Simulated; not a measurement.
# C₅H₇AlCl₂O₂: a spread of methods and bases, part 2 of 2

Gaussian basis; the settings change from run to run. Earlier steps stand in the parts before.

### 6 RPBE/cc-pVDZ

Set apart from the defaults: high accuracy.

File in.yaml:

```yaml
crystal:
  periodic: [false, false, false]
  atoms:
    - {symbol: C, position_ang: [1.401876, -1.878713, -1.269670]}
    - {symbol: C, position_ang: [0.827400, -0.834184, -0.379386]}
    - {symbol: C, position_ang: [-0.401814, -0.243676, -0.668391]}
    - {symbol: C, position_ang: [-0.984451, 0.737707, 0.131984]}
    - {symbol: C, position_ang: [-2.300699, 1.332798, -0.224404]}
    - {symbol: O, position_ang: [-0.450528, 1.189623, 1.201696]}
    - {symbol: Al, position_ang: [1.130545, 0.688146, 1.896656]}
    - {symbol: Cl, position_ang: [0.840450, -0.250217, 3.753271]}
    - {symbol: Cl, position_ang: [2.493022, 2.285083, 1.815194]}
    - {symbol: O, position_ang: [1.535997, -0.533864, 0.641046]}
    - {symbol: H, position_ang: [2.375368, -1.538302, -1.631633]}
    - {symbol: H, position_ang: [0.755296, -2.106375, -2.114487]}
    - {symbol: H, position_ang: [1.579705, -2.784554, -0.684904]}
    - {symbol: H, position_ang: [-0.929084, -0.563008, -1.554984]}
    - {symbol: H, position_ang: [-2.712756, 0.912699, -1.139464]}
    - {symbol: H, position_ang: [-2.182192, 2.413609, -0.334884]}
    - {symbol: H, position_ang: [-2.997336, 1.172729, 0.602260]}
basis:
  gaussian: {orbitals: cc-pVDZ}
hamiltonian: {xc: {name: RPBE}}
accuracy: high
```

The run is started by

```
dft run in.yaml --threads 4 --pin off --events-out ev --progress --plain --max-ram 66560MiB --backend cpu
```

What it wrote:

```text
Functional definition: RPBE
  name "RPBE"
  cite "Hammer, Hansen & Nørskov, Phys. Rev. B 59, 7413 (1999) doi:10.1103/PhysRevB.59.7413"
  cite "Perdew, Burke & Ernzerhof, Phys. Rev. Lett. 77, 3865 (1996) doi:10.1103/PhysRevLett.77.3865"
  parameter kappa = 0.804
  parameter beta = 0.06672455060314922
  exchange = rpbe_x(kappa = kappa, mu = beta*pi^2/3)
  correlation = pbe_c(beta = beta)
4518 factors; integrals over basis functions are off by at most 5.2e-8 eV
mean field evaluation 1: about -41025.8378 eV, gradient 7.9e1 eV
mean field evaluation 2: about -41011.3698 eV, gradient 1.1e2 eV
mean field evaluation 4: about -41039.5460 eV, gradient 6.4e0 eV
mean field evaluation 8: about -41039.6420 eV, gradient 6.9e-1 eV
mean field evaluation 16: about -41039.6432 eV, gradient 1.1e-4 eV
mean field -41039.64317508 eV, -1508.1790690150 hartree, gradient 2.5e-8 eV, S^2 0.000000; 0 other end points of the search recorded, 0 dependent functions left out
reference -41039.64318001 eV, -1508.1790691962 hartree; 50, 50 occupied and 137, 137 virtual orbitals, 4518 factors
Total energy: -41039.64318001 eV, -1508.1790691962 hartree
```

It took 10 s on 4 threads of AMD EPYC 7R13, shared host; peak memory 1.1 GiB.

### 7 r2SCAN0/def2-SVPD

Options: D4 dispersion.

Changes to in.yaml since step 6:

```diff
@@ -21,4 +21,4 @@
 basis:
-  gaussian: {orbitals: cc-pVDZ}
-hamiltonian: {xc: {name: RPBE}}
-accuracy: high
+  gaussian: {orbitals: def2-SVPD}
+hamiltonian: {xc: {name: r2SCAN0}, dispersion: d4}
+output: {forces: true}
```

The run is started by

```
dft run in.yaml --threads 4 --pin off --events-out ev --progress --plain --max-ram 66560MiB --backend cuda --devices 0, --max-vram 37GiB
```

What it wrote (excerpt; [...] marks lines left out):

```text
Functional definition: r2SCAN0
  name "r2SCAN0"
  cite "Bursch, Neugebauer, Ehlert & Grimme, J. Chem. Phys. 156, 134105 (2022) doi:10.1063/5.0086040"
  cite "Furness, Kaplan, Ning, Perdew & Sun, J. Phys. Chem. Lett. 11, 8208 (2020) doi:10.1021/acs.jpclett.0c02405"
  cite "Furness, Kaplan, Ning, Perdew & Sun, J. Phys. Chem. Lett. 11, 9248 (2020) doi:10.1021/acs.jpclett.0c03077"
  parent r2scan
[...]
2480 factors; their error is unknown
[...]
mean field -41018.03735655 eV, -1507.3850698290 hartree, gradient 1.5e-5 eV, S^2 0.000000; 0 other end points of the search recorded, 0 dependent functions left out
[...]
reference -41018.03737299 eV, -1507.3850704331 hartree; 50, 50 occupied and 230, 230 virtual orbitals, 2480 factors
Total energy: -41018.21420936 eV, -1507.3915690497 hartree
Atom 0 at     1.401876    -1.878713    -1.269670 Å, force    -0.054760     0.048389     0.016798 eV/Å
[...]
Atom 7 at     0.840450    -0.250217     3.753271 Å, force    -0.026583    -0.091684     0.187658 eV/Å
Atom 8 at     2.493022     2.285083     1.815194 Å, force     0.136878     0.159133    -0.004209 eV/Å
Atom 9 at     1.535997    -0.533864     0.641046 Å, force    -0.102039    -0.067055    -0.180983 eV/Å
Atom 10 at     2.375368    -1.538302    -1.631633 Å, force     0.069251     0.032579    -0.006202 eV/Å
Atom 11 at     0.755296    -2.106375    -2.114487 Å, force    -0.042927    -0.017957    -0.060821 eV/Å
Atom 12 at     1.579705    -2.784554    -0.684904 Å, force     0.015597    -0.049563     0.056417 eV/Å
Atom 13 at    -0.929084    -0.563008    -1.554984 Å, force    -0.059511    -0.036363    -0.099110 eV/Å
Atom 14 at    -2.712756     0.912699    -1.139464 Å, force    -0.031694    -0.027404    -0.064099 eV/Å
Atom 15 at    -2.182192     2.413609    -0.334884 Å, force     0.022795     0.072952     0.007439 eV/Å
Atom 16 at    -2.997336     1.172729     0.602260 Å, force    -0.031449    -0.009401     0.069431 eV/Å
Dipole moment:    -0.770102    -0.469169    -1.286435 e Å
```

Run time: 3.9 s. Hardware: 1 × H100 (card shared with other runs) with 4 threads of AMD EPYC 7R13, shared host; peak host memory 1 GiB.

Largest force 0.287 eV/Å, dipole 7.55 D.

### 8 BHLYP/STO-3G

Options: density fitting with def2-universal-jkfit, D3(BJ) with three-body dispersion.

Changes to in.yaml since step 7:

```diff
@@ -21,4 +21,3 @@
 basis:
-  gaussian: {orbitals: def2-SVPD}
-hamiltonian: {xc: {name: r2SCAN0}, dispersion: d4}
-output: {forces: true}
+  gaussian: {orbitals: STO-3G, fitting: {mean_field: def2-universal-jkfit}}
+hamiltonian: {xc: {name: BHLYP}, dispersion: d3bjatm}
```

The run is started by

```
dft run in.yaml --threads 4 --pin off --events-out ev --progress --plain --max-ram 66560MiB --backend cpu
```

What it wrote:

```text
Functional definition: BHLYP
  name "BHLYP"
  cite "Becke, J. Chem. Phys. 98, 1372 (1993) doi:10.1063/1.464304"
  cite "Becke, Phys. Rev. A 38, 3098 (1988) doi:10.1103/PhysRevA.38.3098"
  cite "Lee, Yang & Parr, Phys. Rev. B 37, 785 (1988) doi:10.1103/PhysRevB.37.785"
  parameter a = 0.5
  exchange = (1 - a)*b88_x + a*exact_x
  correlation = lyp_c
1039 factors; integrals over basis functions are off by at most 9.1e-3 eV
mean field evaluation 1: about -40562.8470 eV, gradient 3.5e1 eV
mean field evaluation 2: about -40564.9103 eV, gradient 3.0e1 eV
mean field evaluation 4: about -40567.1402 eV, gradient 1.5e0 eV
mean field evaluation 8: about -40567.1522 eV, gradient 9.6e-3 eV
mean field -40567.15216878 eV, -1490.8153447992 hartree, gradient 7.7e-5 eV, S^2 0.000000; 0 other end points of the search recorded, 0 dependent functions left out
reference -40567.15236248 eV, -1490.8153519177 hartree; 50, 50 occupied and 19, 19 virtual orbitals, 1039 factors
Total energy: -40567.87709263 eV, -1490.8419852595 hartree
```

Wall time 1.1 s (4 threads of AMD EPYC 7R13, shared host); peak memory 0.25 GiB.

### 9 RPBE/cc-pVTZ-DK

Set apart from the defaults: atoms shaken by 0.03 Å, D4 dispersion, high accuracy.

File in.yaml:

```yaml
crystal:
  periodic: [false, false, false]
  atoms:
    - {symbol: C, position_ang: [1.387542, -1.870879, -1.239835]}
    - {symbol: C, position_ang: [0.781544, -0.903029, -0.350343]}
    - {symbol: C, position_ang: [-0.413417, -0.234038, -0.729321]}
    - {symbol: C, position_ang: [-1.024969, 0.763590, 0.109391]}
    - {symbol: C, position_ang: [-2.282845, 1.333017, -0.201456]}
    - {symbol: O, position_ang: [-0.487688, 1.262087, 1.170603]}
    - {symbol: Al, position_ang: [1.141171, 0.669264, 1.889913]}
    - {symbol: Cl, position_ang: [0.812074, -0.246021, 3.768975]}
    - {symbol: Cl, position_ang: [2.503294, 2.273779, 1.836094]}
    - {symbol: O, position_ang: [1.582904, -0.504159, 0.616031]}
    - {symbol: H, position_ang: [2.347168, -1.519809, -1.662974]}
    - {symbol: H, position_ang: [0.715941, -2.038043, -2.076128]}
    - {symbol: H, position_ang: [1.604577, -2.816705, -0.700975]}
    - {symbol: H, position_ang: [-0.935616, -0.572137, -1.546711]}
    - {symbol: H, position_ang: [-2.768629, 0.932305, -1.134614]}
    - {symbol: H, position_ang: [-2.216193, 2.425153, -0.319626]}
    - {symbol: H, position_ang: [-2.983254, 1.200378, 0.594210]}
basis:
  gaussian: {orbitals: cc-pVTZ-DK}
hamiltonian: {xc: {name: RPBE}, dispersion: d4}
accuracy: high
```

The run is started by

```
dft run in.yaml --threads 4 --pin off --events-out ev --progress --plain --max-ram 66560MiB --backend cuda --devices 0, --max-vram 37GiB
```

What it wrote:

```text
Functional definition: RPBE
  name "RPBE"
  cite "Hammer, Hansen & Nørskov, Phys. Rev. B 59, 7413 (1999) doi:10.1103/PhysRevB.59.7413"
  cite "Perdew, Burke & Ernzerhof, Phys. Rev. Lett. 77, 3865 (1996) doi:10.1103/PhysRevLett.77.3865"
  parameter kappa = 0.804
  parameter beta = 0.06672455060314922
  exchange = rpbe_x(kappa = kappa, mu = beta*pi^2/3)
  correlation = pbe_c(beta = beta)
7367 factors; integrals over basis functions are off by at most 7.5e-8 eV
mean field evaluation 1: about -41120.7198 eV, gradient 9.2e1 eV
mean field evaluation 2: about -41099.2308 eV, gradient 1.3e2 eV
mean field evaluation 4: about -41137.6483 eV, gradient 1.1e1 eV
mean field evaluation 8: about -41137.9209 eV, gradient 6.4e-1 eV
mean field evaluation 16: about -41137.9216 eV, gradient 6.1e-4 eV
mean field -41137.92163960 eV, -1511.7907359706 hartree, gradient 1.3e-8 eV, S^2 0.000000; 0 other end points of the search recorded, 0 dependent functions left out
reference -41137.92164471 eV, -1511.7907361583 hartree; 50, 50 occupied and 360, 360 virtual orbitals, 7367 factors
Total energy: -41139.71399274 eV, -1511.8566037334 hartree
Relativity: scalar
```

It took 10 s on 1 × H100 (card shared with other runs) with 4 threads of AMD EPYC 7R13, shared host; peak host memory 1.8 GiB.

### 10 LC-wPBE/ANO-RCC-VTZP

File in.yaml:

```yaml
crystal:
  periodic: [false, false, false]
  atoms:
    - {symbol: C, position_ang: [1.401876, -1.878713, -1.269670]}
    - {symbol: C, position_ang: [0.827400, -0.834184, -0.379386]}
    - {symbol: C, position_ang: [-0.401814, -0.243676, -0.668391]}
    - {symbol: C, position_ang: [-0.984451, 0.737707, 0.131984]}
    - {symbol: C, position_ang: [-2.300699, 1.332798, -0.224404]}
    - {symbol: O, position_ang: [-0.450528, 1.189623, 1.201696]}
    - {symbol: Al, position_ang: [1.130545, 0.688146, 1.896656]}
    - {symbol: Cl, position_ang: [0.840450, -0.250217, 3.753271]}
    - {symbol: Cl, position_ang: [2.493022, 2.285083, 1.815194]}
    - {symbol: O, position_ang: [1.535997, -0.533864, 0.641046]}
    - {symbol: H, position_ang: [2.375368, -1.538302, -1.631633]}
    - {symbol: H, position_ang: [0.755296, -2.106375, -2.114487]}
    - {symbol: H, position_ang: [1.579705, -2.784554, -0.684904]}
    - {symbol: H, position_ang: [-0.929084, -0.563008, -1.554984]}
    - {symbol: H, position_ang: [-2.712756, 0.912699, -1.139464]}
    - {symbol: H, position_ang: [-2.182192, 2.413609, -0.334884]}
    - {symbol: H, position_ang: [-2.997336, 1.172729, 0.602260]}
basis:
  gaussian: {orbitals: ANO-RCC-VTZP}
hamiltonian: {xc: {name: LC-wPBE}}
```

Same command.

What it wrote (excerpt; [...] marks lines left out):

```text
Functional definition: LC-wPBE
  name "LC-wPBE"
  cite "Vydrov & Scuseria, J. Chem. Phys. 125, 234109 (2006) doi:10.1063/1.2409292"
  cite "Heyd & Scuseria, J. Chem. Phys. 120, 7274 (2004) doi:10.1063/1.1668634"
  cite "Ernzerhof & Perdew, J. Chem. Phys. 109, 3313 (1998) doi:10.1063/1.476928"
  cite "Perdew, Burke & Ernzerhof, Phys. Rev. Lett. 77, 3865 (1996) doi:10.1103/PhysRevLett.77.3865"
  parent pbe
[...]
2893 factors; their error is unknown
958 factors; integrals over basis functions are off by at most 1.2e-5 eV
[...]
mean field -41127.50693000 eV, -1511.4080024521 hartree, gradient 5.2e-5 eV, S^2 0.000000; 0 other end points of the search recorded, 0 dependent functions left out
reference -41127.50693001 eV, -1511.4080024526 hartree; 50, 50 occupied and 360, 360 virtual orbitals, 2893 factors
Total energy: -41127.50693001 eV, -1511.4080024526 hartree
Relativity: scalar
```

Wall time 7.5 s (1 × H100 (card shared with other runs) with 4 threads of AMD EPYC 7R13, shared host); peak host memory 1.3 GiB.

### 11 The runs in one table

```
                 level  charge  multiplicity  geometry  functions  energy (eV)   time
B2GP-PLYP/x2c-TZVPPall       0             1    shaken        441   -41110.179  7.5 s
        r2SCANh/6-31G*       0             1   relaxed        176   -41033.468  5.5 s
 r2SCAN50/ANO-RCC-VTZP       0             1   relaxed        410   -41132.238    8 s
          RPBE/cc-pVDZ       0             1   relaxed        187   -41125.193  3.2 s
          RPBE/cc-pVDZ       0             1   relaxed        187   -41039.643   10 s
     r2SCAN0/def2-SVPD       0             1   relaxed        280   -41018.214  3.9 s
          BHLYP/STO-3G       0             1   relaxed         69   -40567.877  1.1 s
       RPBE/cc-pVTZ-DK       0             1    shaken        410   -41139.714   10 s
  LC-wPBE/ANO-RCC-VTZP       0             1   relaxed        410   -41127.507  7.5 s
```

### 12 Results

This closing draws on all 2 parts.

| quantity | value |
| --- | --- |
| runs | 9 |
| quickest | BHLYP/STO-3G, 1.1 s |
| slowest | RPBE/cc-pVDZ, 10 s |
| spread of total energies, same state and geometry | 564.4 eV |
| dipole, same state and geometry | 6.74 to 7.64 D |

**Reading.** Run time spans a factor of 9, from BHLYP/STO-3G to RPBE/cc-pVDZ. The jobs differ in tasks and options as well as level. Total energies at one charge and spin differ by 564 eV between levels, so only differences within one level mean anything. Some of these runs are scalar-relativistic and others not, which shifts the totals of all-electron atoms past neon by several eV an atom and more; core potentials, where a basis has them, take the core out of the total altogether. At the PBE0-D4/def2-TZVP geometry and in the same state, the sound runs without point charges leave forces up to 1.30 eV/Å (RPBE/cc-pVDZ), against 24.7 eV/Å where the atoms were moved. At that geometry and state the dipole changes by 13 % between the lowest and highest value.
